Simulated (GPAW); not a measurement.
## MnRu: single point with PBEsol

MnRu:

```
Ru Mn
1.0
     2.62522    0.00000    0.00000
    -1.31261    2.27351    0.00000
     0.00000    0.00000    4.06551
Ru Mn
1 1
Cartesian
  0.0000 1.5157 0.0000
  1.3126 0.7578 2.0328
```

The cell comes from a database or a generator and needn't be the stable form of this composition.

```yaml
Program: GPAW 26.7.0
Task: single point
Functional: PBEsol
Potentials_or_basis: PAW data sets generated in the run's folder for this functional
Cutoff: 600 eV
Basis: pw
k_mesh: 12 × 12 × 7
Occupations: fermi-dirac, width 0.05 eV
Spin: collinear spin, ferromagnetic start
Starting_moments: "[1.0, 4.0] μB"
Maxiter: 150
```

```json
{
 "Pressure": "-3.9 GPa",
 "Band gap on the k mesh": "none (metal or under the smearing width)",
 "Net moment": "0.00 μB per cell"
}
```

Stress tensor (GPa, compression positive):
```
-4.72  0.00  0.00
 0.00 -4.72  0.00
 0.00  0.00 -2.36
```

Levels at points of the mesh, in eV from the Fermi level:
Spin up:
```tsv
k point	band 12	band 13	band 14	band 15	band 16	band 17	band 18	band 19
(0.00, 0.00, 0.00)	-2.33	-1.19	-0.76	-0.76	-0.69	-0.69	1.42	1.50
(0.50, 0.50, 0.00)	-2.23	-1.72	-1.09	-0.58	1.40	2.10	2.23	3.68
```
Spin down:
```
           k point  band 13  band 14  band 15  band 16  band 17  band 18
(0.00, 0.00, 0.00)    -1.19    -0.76    -0.76    -0.69    -0.69     1.42
(0.50, 0.50, 0.00)    -1.72    -1.09    -0.58     1.40     2.10     2.23
```

It took 90 s on 1 thread of Arm Neoverse V2, with other jobs on the host, peak memory 0.21 GiB.

Caveat: the starting moments collapsed, and a magnetic state may lie lower.
